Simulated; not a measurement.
## Li2MnO2 under changes of volume

One of the cells (9.376 Å³/atom); the others are scaled copies at fixed shape and fractional positions:

```
Mn O Li
1.0
     3.19500    0.00000    0.00000
    -1.59750    2.76695    0.00000
     0.00000    0.00000    5.30300
Mn O Li
1 2 2
Direct
  0.00000 0.00000 0.00000
  0.66667 0.33333 0.75100
  0.33333 0.66667 0.24900
  0.33333 0.66667 0.60900
  0.66667 0.33333 0.39100
```

| Quantity | Value |
| --- | --- |
| Program | unnamed code |
| Functional | PBE |
| Potentials or basis | built-in PAW |
| Cutoff | 420 eV (not typed: the program's choice for these potentials) |
| k mesh | 10 × 10 × 5 |
| Occupations | fermi-dirac, width 0.05 eV |
| Spin | collinear spin, ferromagnetic start |
| Starting moments | [4.0, 0.0, 0.0, 0.0, 0.0] μB |

```csv
volume (Å³/atom),energy over the lowest point (meV/atom),pressure (GPa),gap on the mesh (eV),largest force (eV/Å)
8.814,13.31,7.9,0.99,0.989
9.001,5.75,5.0,1.08,0.970
9.189,1.45,2.4,1.16,0.951
9.376,0.00,0.1,1.23,0.933
9.564,1.21,-2.1,1.30,0.916
9.751,?,?,?,?
9.939,10.46,-5.7,1.43,0.883
```

Question: What does the run at 9.751 Å³/atom give?

Answer: Energy over the lowest point 4.78 meV/atom; pressure -4.0 GPa; gap on the mesh 1.37 eV; largest force 0.899 eV/Å.

Worked out: A Birch-Murnaghan fit of order 3 (a polynomial in V^(-2/3)) to the other rows has its minimum at 9.38 Å³/atom with B0 = V·E''(V) = 112 GPa and B' = 4.2 at fixed shape and positions, which overstates the stiffness. It gives 4.76 meV/atom at 9.751 Å³/atom, against the run's 4.78, and -dE/dV = -4.0 GPa, against -4.0. A parabola through the other rows of the gap, of slope 3.29 eV per unit of ln V (its deformation potential) there, gives 1.37 eV, against the run's 1.37.

Energies are extrapolated to zero smearing.

Caveats: odd divisions of the mesh miss points on the zone boundary, where band edges often lie, so the gap on the mesh can be too wide; a cell with one magnetic atom can't hold antiferromagnetic order, which such compounds often take.

A mesh can miss the band edges.

Run times: 7 timed runs behind this (PBE single point; inputs of 5 atoms) took 4.3 to 5.5 s of wall time each (median 4.9 s), on 2 threads of Intel Xeon at 2.7 GHz. Launch command: `dft run input.yaml --threads 2 --pin off --max-ram 5120MiB --backend cpu --events-out ev --progress --plain --runs-dir out`. The hosts were shared, and the program was a development build.
